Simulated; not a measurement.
# Molecular dynamics of Li$_{2}$S

input.yaml

```yaml
accuracy: low
crystal:
  lattice:
    - [0.0, 5.708, 5.708]
    - [5.708, 0.0, 5.708]
    - [5.708, 5.708, 0.0]
  atoms:
    - { symbol: Li, position: [0.08179373, 0.15959922, 0.11133231] }
    - { symbol: Li, position: [0.31786032, 0.37800249, 0.37971181] }
    - { symbol: S, position: [-0.02236836, -0.00016532, 0.00285699] }
    - { symbol: Li, position: [0.07355981, 0.13946877, 0.6130502] }
    - { symbol: Li, position: [0.33294968, 0.37687664, 0.87744099] }
    - { symbol: S, position: [-0.07104498, 0.0094941, 0.48753986] }
    - { symbol: Li, position: [0.08607408, 0.60143532, 0.14856084] }
    - { symbol: Li, position: [0.32163197, 0.8700595, 0.37136939] }
    - { symbol: S, position: [-0.02743818, 0.52254953, -0.00825815] }
    - { symbol: Li, position: [0.09642929, 0.61047562, 0.6103872] }
    - { symbol: Li, position: [0.39977175, 0.87000849, 0.82717147] }
    - { symbol: S, position: [-0.03285782, 0.48891155, 0.52687261] }
    - { symbol: Li, position: [0.62800324, 0.10417223, 0.13431568] }
    - { symbol: Li, position: [0.84485922, 0.37870017, 0.36612089] }
    - { symbol: S, position: [0.47202844, 0.01399797, -0.02143835] }
    - { symbol: Li, position: [0.58836174, 0.11996984, 0.62011925] }
    - { symbol: Li, position: [0.84113256, 0.36647698, 0.90488049] }
    - { symbol: S, position: [0.48143847, -0.00871256, 0.50475764] }
    - { symbol: Li, position: [0.55881511, 0.67128664, 0.11145306] }
    - { symbol: Li, position: [0.86242703, 0.86517922, 0.35821156] }
    - { symbol: S, position: [0.45709448, 0.48724714, 0.01265219] }
    - { symbol: Li, position: [0.5566561, 0.62051988, 0.63693547] }
    - { symbol: Li, position: [0.83165643, 0.94165643, 0.84323653] }
    - { symbol: S, position: [0.45039679, 0.51082701, 0.499244] }
basis:
  ecutwfc: 420.0
kpoints:
  mp_grid: { grid: [2, 2, 2] }
hamiltonian:
  xc: pbe
  dispersion: d3bj
scf:
  occupations: { method: fermi_dirac, width: 0.05 }
  lower_state_search: "off"
md:
  timestep: 1.5
  n_steps: 400
  ensemble: nvt_langevin
  temperature: 910.0
  initial_velocities: maxwell_boltzmann
  seed: 212637
  friction: 0.02
```

Command:

```bash
$ dft run input.yaml --threads 1 --pin off --max-ram 3072MiB --backend cpu --events-out ev --progress --plain --runs-dir out
```

It goes on from the last frame of an earlier run, with new velocities.

Output, in part (step lines):

```
md step     0: t =     0.00 fs  T =   872.1 K  F+E_penalty+E_count = -10528.57145656 eV  E_kin = 2.705412 eV  (6 SCF iters)
md step     1: t =     1.50 fs  T =   756.8 K  F+E_penalty+E_count = -10528.47836078 eV  E_kin = 2.347796 eV  (6 SCF iters)
md step     2: t =     3.00 fs  T =   701.4 K  F+E_penalty+E_count = -10528.38247606 eV  E_kin = 2.175974 eV  (6 SCF iters)
md step     3: t =     4.50 fs  T =   704.6 K  F+E_penalty+E_count = -10528.28739207 eV  E_kin = 2.185769 eV  (6 SCF iters)
md step     4: t =     6.00 fs  T =   656.7 K  F+E_penalty+E_count = -10528.20375250 eV  E_kin = 2.037359 eV  (6 SCF iters)
md step     5: t =     7.50 fs  T =   663.4 K  F+E_penalty+E_count = -10528.14068019 eV  E_kin = 2.058082 eV  (5 SCF iters)
md step     6: t =     9.00 fs  T =   642.5 K  F+E_penalty+E_count = -10528.08884449 eV  E_kin = 1.993231 eV  (5 SCF iters)
md step     7: t =    10.50 fs  T =   633.9 K  F+E_penalty+E_count = -10528.02798117 eV  E_kin = 1.966519 eV  (5 SCF iters)
[... lines left out ...]
md step   400: t =   600.00 fs  T =  1245.4 K  F+E_penalty+E_count = -10527.42976416 eV  E_kin = 3.863643 eV  (6 SCF iters)
```

The steps, from the saved trajectory:

```csv
time (fs),T (K),potential energy less start (eV)
0.0,872,0.000
19.5,626,0.864
39.0,777,0.330
58.5,679,1.045
78.0,906,0.960
97.5,784,1.671
117.0,773,1.637
136.5,744,2.118
156.0,1069,1.159
175.5,1003,1.295
195.0,1054,1.245
214.5,1166,0.410
234.0,961,0.763
253.5,877,1.473
273.0,1113,1.523
292.5,1034,2.312
312.0,1141,1.698
331.5,1079,1.525
351.0,1090,0.668
370.5,810,1.012
390.0,858,0.459
409.5,642,0.735
429.0,927,0.434
448.5,865,1.603
468.0,1020,1.292
487.5,856,0.929
507.0,663,1.047
526.5,786,0.651
546.0,689,1.640
565.5,950,1.382
585.0,1037,1.006
```

All steps were run. A run of 0.6 ps of so small a system gives no equilibrium averages. Limits of this set-up: low accuracy level.

Mean squared displacements from the first frame to the last, about the centre of mass: Li 0.20 Å², S 0.12 Å².

Last frame:

```xyz
24
Lattice="0.0000 5.7080 5.7080 5.7080 0.0000 5.7080 5.7080 5.7080 0.0000" Properties=species:S:1:pos:R:3
Li 1.503 1.009 1.006
Li 3.787 3.691 3.858
S -0.227 -0.331 -0.335
Li 3.695 4.269 0.868
Li 6.932 7.018 3.630
S 2.531 2.647 -0.346
Li 3.815 0.711 3.960
Li 7.013 3.585 6.938
S 2.457 -0.310 2.409
Li 6.843 4.000 3.936
Li 9.722 6.631 6.614
S 5.355 2.377 2.440
Li 1.253 4.020 4.229
Li 4.130 6.737 6.743
S -0.385 2.685 2.449
Li 3.689 6.667 3.447
Li 6.971 9.090 6.909
S 2.329 5.225 2.527
Li 3.813 3.866 6.861
Li 6.763 6.945 9.850
S 2.658 2.203 5.489
Li 6.782 6.311 6.563
Li 10.106 9.575 9.627
S 5.060 5.418 5.113
```

The run took 15 min on 1 thread of AMD EPYC 9R45 96-Core Processor (Zen 5), on a shared host, peak memory 0.79 GiB.
